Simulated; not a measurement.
# GeNH3+ (quartet): correlated methods under varied settings

What do other methods and options give for GeNH3+ (quartet) at this geometry, and how long do they take?

Method: the settings change from run to run; program: unnamed code, Gaussian basis.

20 further runs of the same task are left out: 1 for a known fault of the program, 8 that didn't finish, 11 set aside as unsound or not needed.

## Step 1: The system

The geometry is a PBE0/def2-TZVP stationary point (not a proven minimum) of the parent state, kept for this charge and spin. No spin-orbit coupling is included. The filled d shell of Ge may be among the frozen orbitals whatever the setting's name suggests; the logs give the count.

5 atoms, charge 1, spin multiplicity 4.

Atoms are counted from 1 here; the program's logs count them from 0.

Bond lengths: Ge1–N2 1.848 Å, Ge1–H3 1.560 Å, N2–H4 1.011 Å, N2–H5 1.011 Å. Angles: N2–Ge1–H3 112.8°, Ge1–N2–H4 116.0°, Ge1–N2–H5 116.0°, H4–N2–H5 109.5°.

## Step 2: CASSCF(5,5)/cc-pVDZ

The input, in.yaml:

```yaml
crystal:
  periodic: [false, false, false]
  atoms:
    - {symbol: Ge, position_ang: [0.000000, 0.044402, 0.330415]}
    - {symbol: N, position_ang: [0.000000, -0.159538, -1.505832]}
    - {symbol: H, position_ang: [0.000001, -1.318371, 1.090661]}
    - {symbol: H, position_ang: [0.825986, 0.167726, -1.988690]}
    - {symbol: H, position_ang: [-0.825986, 0.167724, -1.988690]}
basis:
  gaussian: {orbitals: cc-pVDZ}
total_charge: 1
magnetization: {spin_polarized: false, initial_magnetization: 3}
correlation: {active_space: {window: {electrons: 5, orbitals: 5}}}
accuracy: high
```

On the command line:

```sh
$ dft run in.yaml --threads 1 --pin off --events-out ev --progress --plain --max-ram 2393MiB
```

Log:

```text
Functional definition: HF
  name "HF"
  cite "Fock, Z. Phys. 61, 126 (1930) doi:10.1007/BF01340294"
  parent pbe
  exchange = exact_x
  correlation = 0
1220 factors; integrals over basis functions are off by at most 4.4e-9 eV
mean field evaluation 1: about -57984.1081 eV, gradient 4.1e1 eV
mean field evaluation 2: about -57984.1159 eV, gradient 4.1e1 eV
mean field evaluation 4: about -57990.5650 eV, gradient 6.5e0 eV
mean field evaluation 8: about -57991.5490 eV, gradient 4.0e-1 eV
mean field evaluation 16: about -57991.5546 eV, gradient 2.1e-8 eV
mean field evaluation 32: about -57991.5517 eV, gradient 5.3e-1 eV
mean field -57991.55455609 eV, -2131.1503218489 hartree, gradient 2.1e-8 eV, S^2 3.750000; 3 other end points of the search recorded, 0 dependent functions left out
reference -57991.55455609 eV, -2131.1503218489 hartree; 22, 19 occupied and 34, 37 virtual orbitals, 1220 factors
state -57992.05502509 eV, -2131.1687137452 hartree
Total energy: -57992.05502509 eV, -2131.1687137452 hartree
```

Wall time 8.5 s (1 thread of Arm Neoverse V1, shared host).

From the report: 25 determinants; active occupations 1.98, 1.00, 1.00, 1.00, 0.02.

## Step 3: BCCD on UHF/def2-mTZVP

Changes to in.yaml since step 2:

```diff
@@ -9,6 +9,7 @@
 basis:
-  gaussian: {orbitals: cc-pVDZ}
+  gaussian: {orbitals: def2-mTZVP, fitting: {mean_field: def2-universal-jkfit}}
 total_charge: 1
-magnetization: {spin_polarized: false, initial_magnetization: 3}
-correlation: {active_space: {window: {electrons: 5, orbitals: 5}}}
-accuracy: high
+magnetization: {spin_polarized: true, initial_magnetization: 3}
+hamiltonian: {pseudopotentials: {relativity: scalar}}
+correlation: {method: bccd, electrons: outside_noble_gas, diis_vectors: 1}
+output: {forces: true}
```

Launched as before.

Log (excerpt; [...] marks lines left out):

```text
Functional definition: HF
  name "HF"
  cite "Fock, Z. Phys. 61, 126 (1930) doi:10.1007/BF01340294"
  parent pbe
[...]
397 factors; integrals over basis functions are off by at most 6.7e-1 eV
[...]
mean field -58460.70945965 eV, -2148.3914465502 hartree, gradient 2.3e-6 eV, S^2 3.764184; 2 other end points of the search recorded, 0 dependent functions left out
15 core orbitals not correlated: weight in the atoms' cores, before any rotation towards them, 0.992 or more for the frozen orbitals, at most 0.007 for the correlated occupied ones
reference -58460.70945965 eV, -2148.3914465502 hartree; 7, 4 occupied and 42, 45 virtual orbitals, 397 factors
second order -5.01368656 eV of doubles, -0.00000000 eV of singles
cycle   1  -5.57002200 eV  change   -5.6e-1 eV  update   5.9e-2
[...]
cycle  24  -5.82851353 eV  change    7.3e-8 eV  update   1.7e-6
[...]
Total energy: -58466.53797318 eV, -2148.6056404716 hartree
Relativity: scalar
Atom 0 at     0.000000     0.044402     0.330415 Å, force    -0.000000    -0.230898     4.083023 eV/Å
Atom 1 at     0.000000    -0.159538    -1.505832 Å, force    -0.000001     1.329682    -2.286306 eV/Å
Atom 2 at     0.000001    -1.318371     1.090661 Å, force    -0.000000     0.076192    -0.064937 eV/Å
Atom 3 at     0.825986     0.167726    -1.988690 Å, force     0.772064    -0.587488    -0.865890 eV/Å
Atom 4 at    -0.825986     0.167724    -1.988690 Å, force    -0.772063    -0.587489    -0.865890 eV/Å
Dipole moment:     0.000000     0.059030    -0.928672 e Å
```

Run time: 9 s. Hardware: 1 thread of Arm Neoverse V1, shared host.

From the report: ⟨S²⟩ of the determinant 3.764 (pure quartet: 3.75); correlation -5.8285 eV; largest double amplitude 0.04.

## Step 4: BCCD/cc-pVDZ

The input, in.yaml:

```yaml
crystal:
  periodic: [false, false, false]
  atoms:
    - {symbol: Ge, position_ang: [0.000000, 0.044402, 0.330415]}
    - {symbol: N, position_ang: [0.000000, -0.159538, -1.505832]}
    - {symbol: H, position_ang: [0.000001, -1.318371, 1.090661]}
    - {symbol: H, position_ang: [0.825986, 0.167726, -1.988690]}
    - {symbol: H, position_ang: [-0.825986, 0.167724, -1.988690]}
basis:
  gaussian: {orbitals: cc-pVDZ}
total_charge: 1
magnetization: {spin_polarized: false, initial_magnetization: 3}
hamiltonian: {xc: {name: PBE}}
correlation: {method: bccd, electrons: outside_noble_gas, diis_vectors: 12}
output: {forces: true}
```

Launched as before.

Log (excerpt; [...] marks lines left out):

```text
Functional definition: PBE
  name "PBE"
  cite "Perdew, Burke & Ernzerhof, Phys. Rev. Lett. 77, 3865 (1996) doi:10.1103/PhysRevLett.77.3865"
  parent pbe
[...]
595 factors; integrals over basis functions are off by at most 1.2e-3 eV
[...]
mean field -58033.10404214 eV, -2132.6772372978 hartree, gradient 3.5e-6 eV, S^2 3.750000; 3 other end points of the search recorded, 0 dependent functions left out
15 core orbitals not correlated: weight in the atoms' cores, before any rotation towards them, 0.995 or more for the frozen orbitals, at most 0.003 for the correlated occupied ones
reference -57990.81569336 eV, -2131.1231691445 hartree; 7, 4 occupied and 34, 37 virtual orbitals, 595 factors
second order -5.43797120 eV of doubles, -0.39177389 eV of singles
cycle   1  -6.35374343 eV  change   -5.2e-1 eV  update   5.3e-2
[...]
cycle  16  -6.56043272 eV  change   -7.8e-8 eV  update   3.2e-7
[...]
Total energy: -57997.37612609 eV, -2131.3642606002 hartree
Atom 0 at     0.000000     0.044402     0.330415 Å, force    -0.000000    -0.254739     4.577832 eV/Å
Atom 1 at     0.000000    -0.159538    -1.505832 Å, force    -0.000001     0.979516    -2.380535 eV/Å
Atom 2 at     0.000001    -1.318371     1.090661 Å, force    -0.000000     0.173934    -0.136799 eV/Å
Atom 3 at     0.825986     0.167726    -1.988690 Å, force     1.001368    -0.449355    -1.030249 eV/Å
Atom 4 at    -0.825986     0.167724    -1.988690 Å, force    -1.001367    -0.449357    -1.030249 eV/Å
Dipole moment:     0.000000     0.066061    -0.931487 e Å
```

Run time: 11 s. Hardware: 1 thread of Arm Neoverse V1, shared host.

From the report: correlation -6.5604 eV; largest double amplitude 0.04.

## Step 5: CCSD/cc-pVDZ

Changes to in.yaml since step 4:

```diff
@@ -11,5 +11,5 @@
 total_charge: 1
-magnetization: {spin_polarized: false, initial_magnetization: 3}
-hamiltonian: {xc: {name: PBE}}
-correlation: {method: bccd, electrons: outside_noble_gas, diis_vectors: 12}
+magnetization: {spin_polarized: true, initial_magnetization: 3}
+hamiltonian: {xc: {name: PBE0}}
+correlation: {method: ccsd, electrons: valence}
 output: {forces: true}
```

Launched as before.

Log (excerpt; [...] marks lines left out):

```text
Functional definition: PBE0
  name "PBE0"
  cite "Adamo & Barone, J. Chem. Phys. 110, 6158 (1999) doi:10.1063/1.478522"
  cite "Perdew, Burke & Ernzerhof, Phys. Rev. Lett. 77, 3865 (1996) doi:10.1103/PhysRevLett.77.3865"
  parent pbe
[...]
595 factors; integrals over basis functions are off by at most 1.2e-3 eV
[...]
mean field -58034.94621836 eV, -2132.7449360255 hartree, gradient 1.9e-6 eV, S^2 3.755153; 0 other end points of the search recorded, 0 dependent functions left out
10 core orbitals not correlated: weight in the atoms' cores, before any rotation towards them, 1.000 or more for the frozen orbitals, at most 0.000 for the correlated occupied ones
reference -57991.31050063 eV, -2131.1413529760 hartree; 12, 9 occupied and 34, 37 virtual orbitals, 595 factors
second order -5.87993170 eV of doubles, -0.28046201 eV of singles
cycle   1  -6.57117924 eV  change   -4.1e-1 eV  update   5.5e-2
[...]
cycle  15  -6.81187157 eV  change    6.0e-7 eV  update   8.6e-7
[...]
Total energy: -57998.12237220 eV, -2131.3916846390 hartree
Atom 0 at     0.000000     0.044402     0.330415 Å, force    -0.000000    -0.344444     4.482776 eV/Å
Atom 1 at     0.000000    -0.159538    -1.505832 Å, force    -0.000001     0.996261    -2.268403 eV/Å
Atom 2 at     0.000001    -1.318371     1.090661 Å, force    -0.000000     0.248999    -0.174599 eV/Å
Atom 3 at     0.825986     0.167726    -1.988690 Å, force     1.002059    -0.450407    -1.019887 eV/Å
Atom 4 at    -0.825986     0.167724    -1.988690 Å, force    -1.002058    -0.450409    -1.019887 eV/Å
Dipole moment:     0.000000     0.061933    -0.932010 e Å
```

It took 14 s on 1 thread of Arm Neoverse V1, shared host.

From the report: ⟨S²⟩ of the determinant 3.755 (pure quartet: 3.75); correlation -6.8119 eV; T1 0.014; largest double amplitude 0.04. The orbitals are Kohn-Sham ones, so correlation energy and T1 don't compare with those on Hartree-Fock orbitals.

## Step 6: CCSD(T) on ROHF/6-31G

Changes to in.yaml since step 5:

```diff
@@ -9,7 +9,6 @@
 basis:
-  gaussian: {orbitals: cc-pVDZ}
+  gaussian: {orbitals: 6-31G}
 total_charge: 1
-magnetization: {spin_polarized: true, initial_magnetization: 3}
-hamiltonian: {xc: {name: PBE0}}
-correlation: {method: ccsd, electrons: valence}
+magnetization: {spin_polarized: false, initial_magnetization: 3}
+correlation: {method: ccsd_t, electrons: all}
 output: {forces: true}
```

Same command.

Log (excerpt; [...] marks lines left out):

```text
Functional definition: HF
  name "HF"
  cite "Fock, Z. Phys. 61, 126 (1930) doi:10.1007/BF01340294"
  parent pbe
[...]
479 factors; integrals over basis functions are off by at most 4.7e-4 eV
[...]
mean field -57982.59083092 eV, -2130.8209110246 hartree, gradient 1.8e-6 eV, S^2 3.750000; 5 other end points of the search recorded, 0 dependent functions left out
[...]
determinant -57982.59083092 eV, -2130.8209110246 hartree, with singles and doubles -57991.49008233 eV, -2131.1479524820 hartree
determinant -57978.49502127 eV, -2130.6703927964 hartree, with singles and doubles -57987.62589134 eV, -2131.0059460822 hartree
reference -57982.59083092 eV, -2130.8209110246 hartree; 22, 19 occupied and 22, 25 virtual orbitals, 479 factors
second order -8.77382376 eV of doubles, -0.04163602 eV of singles
cycle   1  -8.89884212 eV  change    4.1e-4 eV  update   9.9e-4
[...]
cycle  10  -8.89945300 eV  change   -2.4e-6 eV  update   9.6e-7
perturbative correction -0.11776915 eV, -0.0043279366 hartree
[...]
Total energy: -57991.60805307 eV, -2131.1522878267 hartree
Atom 0 at     0.000000     0.044402     0.330415 Å, force    -0.000000    -0.252671     4.758412 eV/Å
Atom 1 at     0.000000    -0.159538    -1.505832 Å, force    -0.000001     1.643800    -2.738553 eV/Å
Atom 2 at     0.000001    -1.318371     1.090661 Å, force    -0.000000     0.059609    -0.055114 eV/Å
Atom 3 at     0.825986     0.167726    -1.988690 Å, force     0.999607    -0.725368    -0.982372 eV/Å
Atom 4 at    -0.825986     0.167724    -1.988690 Å, force    -0.999605    -0.725370    -0.982372 eV/Å
Dipole moment:    -0.000000     0.120789    -0.944231 e Å
```

Run time: 31 s. Hardware: 1 thread of Arm Neoverse V1, shared host; peak memory 0.27 GiB.

From the report: correlation -9.0172 eV; T1 0.008; largest double amplitude 0.05.

## Step 7: All runs side by side

Where basis and cores are those of an earlier UCCSDT(Q)/cc-pVDZ run (-57997.8322 eV), and the state is the same kind, the miss against it is given.

```csv
level,correlated,functions,energy (eV),from UCCSDT(Q) (meV),time
"CASSCF(5,5)/cc-pVDZ",,56,-57992.0550,5777.1,8.5 s
BCCD on UHF/def2-mTZVP (relativity set),outside noble gas,64,-58466.5380,,9 s
BCCD/cc-pVDZ (on PBE orbitals),outside noble gas,56,-57997.3761,456.0,11 s
CCSD/cc-pVDZ (on PBE0 orbitals),valence,56,-57998.1224,,14 s
CCSD(T) on ROHF/6-31G,all,44,-57991.6081,,31 s
```

## Step 8: Outcome

| quantity | value |
| --- | --- |
| runs | 5 |
| quickest | CASSCF(5,5)/cc-pVDZ, 8.5 s |
| slowest | CCSD(T) on ROHF/6-31G, 31 s |

In words: Total energies in different bases, with other cores or another treatment of relativity can't be set against each other. CCSD(T) on ROHF/6-31G took 4 times as long as CASSCF(5,5)/cc-pVDZ; the jobs differ in more than the method. Hartree-Fock, CASSCF and CASCI lack dynamic correlation by design. Cores frozen from Kohn-Sham orbitals shift the total energy.
